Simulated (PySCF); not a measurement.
**One shape, several levels: C2F6 (hexafluoroethane)**

Wanted: a comparison of 6 runs (B2PLYP/6-31G*, B3LYP/6-31G*, PBE0/6-31G*, SVWN5/6-31G*, revPBE/6-31G*, wB97M-V/6-31G*) of C2F6 (hexafluoroethane). 

The results are computed with PySCF 2.14.0.

1 further run of the same task is left out (set aside as unsound or not needed).

## 1. The structure to begin with

The species is C2F6 (8 atoms), meant as a singlet with charge 0. SMILES: `FC(F)(F)C(F)(F)F`. The coordinates come from a PBE0-D4/def2-TZVP relaxation.

Bond lengths: F1–C2 1.325 Å, C2–F3 1.325 Å, C2–F4 1.325 Å, C2–C5 1.549 Å, C5–F6 1.325 Å, C5–F7 1.325 Å, C5–F8 1.325 Å. Some angles: F1–C2–F3 109.1°, F1–C2–F4 109.1°, F1–C2–C5 109.8°, F3–C2–F4 109.1°, F3–C2–C5 109.8°, F4–C2–C5 109.8°, C2–C5–F6 109.8°, C2–C5–F7 109.8°, C2–C5–F8 109.8°, F6–C5–F7 109.1°.

## 2. The energy at B2PLYP/6-31G(d) (spherical functions) (run 1)

The input, run.py:

```python
# FC(F)(F)C(F)(F)F
from pyscf import gto, dft, mp

mol = gto.M(
    atom='''
F      2.013635    -1.449911     2.176964
C      1.252227    -0.750788    -0.103765
F      3.016135     0.682720    -1.154471
F      0.904347    -2.790388    -1.514086
C     -1.252265     0.750731     0.103727
F     -0.901399     2.796171     1.504902
F     -2.019513     1.440349    -2.177909
F     -3.013168    -0.678884     1.164657
''',
    charge=0,
    unit='bohr',
    basis='6-31g*',
    spin=0,
    verbose=3,
    max_memory=1860,
)

mf = dft.RKS(mol, xc='0.53*HF + 0.47*B88, 0.73*LYP')
mf.conv_tol = 1e-10
mf.grids.level = 5
mf.kernel()
if not mf.converged:
    mf = mf.newton().run(mf.mo_coeff, mf.mo_occ)

pt = mp.MP2(mf, frozen=8).run()
e_tot = mf.e_tot + 0.27 * pt.e_corr
print('PT2 part  %.8f' % (0.27 * pt.e_corr))
print('E = %.10f Eh' % e_tot)
```

The run is started by

```
OMP_NUM_THREADS=1 python run.py
```

Output:

```text
converged SCF energy = -674.321427274727
E(RMP2) = -675.837326550325  E_corr = -1.51589927559806
E(SCS-RMP2) = -675.766199583853  E_corr = -1.4447723091262
PT2 part  -0.40929280
E = -674.7307200791 Eh
```

Wall time 58 s (1 thread of Intel Xeon at 2.50GHz (Skylake/Cascade Lake), shared host); peak memory 0.62 GiB.

## 3. The energy at B3LYP/6-31G(d) (spherical functions) (run 2)

The input, run.py:

```python
from pyscf import gto, dft

mol = gto.M(
    atom='''
F        1.065570      -0.767260       1.152000
C        0.662650      -0.397300      -0.054910
F        1.596070       0.361280      -0.610920
F        0.478560      -1.476610      -0.801220
C       -0.662670       0.397270       0.054890
F       -0.477000       1.479670       0.796360
F       -1.068680       0.762200      -1.152500
F       -1.594500      -0.359250       0.616310
''',
    basis='6-31g*',
    max_memory=1860,
    charge=0,
    verbose=4,
)

mf = dft.RKS(mol, xc='b3lyp')
mf.grids.level = 5
mf.conv_tol = 1e-10
mf.kernel()
if not mf.converged:
    mf = mf.newton().run(mf.mo_coeff, mf.mo_occ)

e_tot = mf.e_tot
print('E(%s) = %.9f' % ('B3LYP', e_tot))
```

The run is started by

```
OMP_NUM_THREADS=1 python run.py
```

Output:

```text
PySCF version 2.14.0

[INPUT] num. atoms = 8
[INPUT] num. electrons = 66
[INPUT] charge = 0
[INPUT] spin (= nelec alpha-beta = 2S) = 0
[INPUT] symmetry False subgroup None
[INPUT] Mole.unit = angstrom
[INPUT] Symbol           X                Y                Z      unit          X                Y                Z       unit  Magmom
[INPUT]  1 F      1.065570000000  -0.767260000000   1.152000000000 AA    2.013635466553  -1.449911266334   2.176964495499 Bohr   0.0
[INPUT]  2 C      0.662650000000  -0.397300000000  -0.054910000000 AA    1.252227016443  -0.750788189290  -0.103764861500 Bohr   0.0
[INPUT]  3 F      1.596070000000   0.361280000000  -0.610920000000 AA    3.016135175635   0.682720254283  -1.154471484019 Bohr   0.0
[INPUT]  4 F      0.478560000000  -1.476610000000  -0.801220000000 AA    0.904347334172  -2.790388492794  -1.514086365524 Bohr   0.0
[INPUT]  5 C     -0.662670000000   0.397270000000   0.054890000000 AA   -1.252264810966   0.750731497506   0.103727066977 Bohr   0.0
[INPUT]  6 F     -0.477000000000   1.479670000000   0.796360000000 AA   -0.901399361418   2.796171054735   1.504902296559 Bohr   0.0
[INPUT]  7 F     -1.068680000000   0.762200000000  -1.152500000000 AA   -2.019512514800   1.440349252143  -2.177909358561 Bohr   0.0
[INPUT]  8 F     -1.594500000000  -0.359250000000   0.616310000000 AA   -3.013168305619  -0.678884110250   1.164657107831 Bohr   0.0

nuclear repulsion = 464.042412078366
number of shells = 48
number of NR pGTOs = 216
number of NR cGTOs = 112
basis = 6-31g*
ecp = {}

******** <class 'pyscf.dft.rks.RKS'> ********
method = RKS
initial guess = minao
damping factor = 0
level_shift factor = 0
DIIS = <class 'pyscf.scf.diis.CDIIS'>
diis_start_cycle = 1
diis_space = 8
diis_damp = 0
SCF conv_tol = 1e-10
SCF conv_tol_grad = None
SCF max_cycles = 50
direct_scf = True
direct_scf_tol = 1e-13
XC library pyscf.dft.libxc version 7.0.0
    S. Lehtola, C. Steigemann, M. J.T. Oliveira, and M. A.L. Marques.,  SoftwareX 7, 1–5 (2018)
XC functionals = b3lyp
    P. J. Stephens, F. J. Devlin, C. F. Chabalowski, and M. J. Frisch.,  J. Phys. Chem. 98, 11623 (1994)
radial grids:
    Treutler-Ahlrichs [JCP 102, 346 (1995); DOI:10.1063/1.469408] (M4) radial grids

becke partition: Becke, JCP 88, 2547 (1988); DOI:10.1063/1.454033
pruning grids: <function nwchem_prune>
grids dens level: 5
symmetrized grids: False
atomic radii adjust function: <function treutler_atomic_radii_adjust>
small_rho_cutoff = 0
Set gradient conv threshold to 1e-05
Initial guess from minao.
tot grids = 349224
init E= -676.524978477948
  HOMO = -0.363682989397025  LUMO = 0.0998293024184178  gap/eV = 12.61281
cycle= 1 E= -674.957264134694  delta_E= 1.57  |g|= 1.32  |ddm|= 2.92
  HOMO = -0.365899230881144  LUMO = 0.0189085103008452  gap/eV = 10.47115
cycle= 2 E= -674.453445366009  delta_E= 0.504  |g|= 2.26  |ddm|= 1.92
  HOMO = -0.378761902339018  LUMO = 0.102234071297147  gap/eV = 13.08857
cycle= 3 E= -675.247269121037  delta_E= -0.794  |g|= 0.0338  |ddm|= 1.24
  HOMO = -0.385848912287391  LUMO = 0.0970078394476364  gap/eV = 13.13920
cycle= 4 E= -675.247448295431  delta_E= -0.000179  |g|= 0.0126  |ddm|= 0.0403
  HOMO = -0.383097614817711  LUMO = 0.100286744579912  gap/eV = 13.15356
cycle= 5 E= -675.247479488547  delta_E= -3.12e-05  |g|= 0.00201  |ddm|= 0.0114
  HOMO = -0.383412585977979  LUMO = 0.0999351754248857  gap/eV = 13.15256
cycle= 6 E= -675.24748018342  delta_E= -6.95e-07  |g|= 0.000264  |ddm|= 0.00122
  HOMO = -0.383402253643697  LUMO = 0.099942060522524  gap/eV = 13.15247
cycle= 7 E= -675.247480194205  delta_E= -1.08e-08  |g|= 5.83e-05  |ddm|= 0.000197
  HOMO = -0.383409141296789  LUMO = 0.0999350455261414  gap/eV = 13.15247
cycle= 8 E= -675.247480194872  delta_E= -6.67e-10  |g|= 1.31e-05  |ddm|= 4.97e-05
  HOMO = -0.383409113947706  LUMO = 0.099934986401511  gap/eV = 13.15246
cycle= 9 E= -675.247480194892  delta_E= -2.02e-11  |g|= 3.76e-06  |ddm|= 1.03e-05
  HOMO = -0.383408944221365  LUMO = 0.0999351892303665  gap/eV = 13.15246
Extra cycle  E= -675.247480194892  delta_E= 4.55e-13  |g|= 5.78e-06  |ddm|= 5.86e-06
converged SCF energy = -675.247480194892
E(B3LYP) = -675.247480195
```

Wall time 61 s (1 thread of Intel Xeon at 2.50GHz (Skylake/Cascade Lake), shared host); peak memory 0.62 GiB.

Run 3 isn't shown in full; the table further down has it.

## 4. The energy at SVWN5/6-31G(d) (spherical functions) (run 4)

The input, job.py:

```python
from pyscf import gto, dft

mol = gto.M(
    atom='''
F      2.013635    -1.449911     2.176964
C      1.252227    -0.750788    -0.103765
F      3.016135     0.682720    -1.154471
F      0.904347    -2.790388    -1.514086
C     -1.252265     0.750731     0.103727
F     -0.901399     2.796171     1.504902
F     -2.019513     1.440349    -2.177909
F     -3.013168    -0.678884     1.164657
''',
    basis='6-31g*',
    verbose=4,
    charge=0,
    unit='bohr',
    spin=0,
    max_memory=1860,
)

mf = dft.RKS(mol)
mf.xc = 'svwn'
mf.grids.level = 5
mf.conv_tol = 1e-10
mf.kernel()
if not mf.converged:
    mf = mf.newton().run(mf.mo_coeff, mf.mo_occ)

etot = mf.e_tot
print('E = %.10f Eh' % etot)
```

The run is started by

```
OMP_NUM_THREADS=1 python job.py
```

Output:

```text
PySCF version 2.14.0

[... 78 lines left out ...]
converged SCF energy = -670.813957068783
E = -670.8139570688 Eh
```

It took 33 s on 1 thread of Intel Xeon at 2.50GHz (Skylake/Cascade Lake), shared host; peak memory 0.41 GiB.

Run 5 isn't shown in full; the table further down has it.

## 5. A single-point energy at wB97M-V/6-31G(d) (spherical functions) (run 6)

The input, run.py:

```python
from pyscf import gto, dft

mol = gto.Mole()
mol.atom = '''
F      2.013635    -1.449911     2.176964
C      1.252227    -0.750788    -0.103765
F      3.016135     0.682720    -1.154471
F      0.904347    -2.790388    -1.514086
C     -1.252265     0.750731     0.103727
F     -0.901399     2.796171     1.504902
F     -2.019513     1.440349    -2.177909
F     -3.013168    -0.678884     1.164657
'''
mol.max_memory = 1860
mol.verbose = 3
mol.unit = 'bohr'
mol.basis = '6-31g*'
mol.build()

ks = dft.RKS(mol, xc='wb97m-v')
ks.nlcgrids.level = 1
ks.grids.level = 5
ks.conv_tol = 1e-10
ks.kernel()
if not ks.converged:
    ks = ks.newton().run(ks.mo_coeff, ks.mo_occ)

e_final = ks.e_tot
print('Final energy', e_final)
```

The run is started by

```
OMP_NUM_THREADS=1 python run.py
```

Output:

```text
converged SCF energy = -675.111094122245
Final energy -675.111094122245
```

Wall time 4.6 min (1 thread of Intel Xeon at 2.50GHz (Skylake/Cascade Lake), shared host); peak memory 0.63 GiB.

## 6. All runs side by side

| run | level | frozen core orbitals | nlc grid | energy (Eh) | dipole moment (D) | HOMO energy (eV) | LUMO energy (eV) | wall time |
| --- | --- | --- | --- | --- | --- | --- | --- | --- |
| 1 | B2PLYP/6-31G* (spherical functions) | 8 | – | -674.730720 | 0.00 | -12.73 | 4.83 | 58 s |
| 2 | B3LYP/6-31G* (spherical functions) | – | – | -675.247480 | 0.00 | -10.43 | 2.72 | 61 s |
| 3 | PBE0/6-31G* (spherical functions) | – | – | -674.620936 | 0.00 | -10.76 | 2.98 | 59 s |
| 4 | SVWN5/6-31G* (spherical functions) | – | – | -670.813957 | 0.00 | -8.90 | 1.36 | 33 s |
| 5 | revPBE/6-31G* (spherical functions) | – | – | -675.027758 | 0.00 | -8.59 | 1.93 | 58 s |
| 6 | wB97M-V/6-31G* (spherical functions) | – | 1 | -675.111094 | 0.00 | -13.11 | 5.45 | 4.6 min |

## 7. What came out

| quantity | value |
| --- | --- |
| run 6: total energy | -675.11109 Eh |
| run 6: dipole moment | 0.00 D |
| run 6: HOMO energy | -13.11 eV |
| run 6: LUMO energy | 5.45 eV |
| run 6: HOMO–LUMO gap | 18.57 eV |

What this shows: The HOMO–LUMO gap runs from 10.26 eV (SVWN5/6-31G*) to 18.57 eV (wB97M-V/6-31G*). Totals of different functionals can't be ranked against each other. All runs together took 9.1 min, the longest 4.6 min.
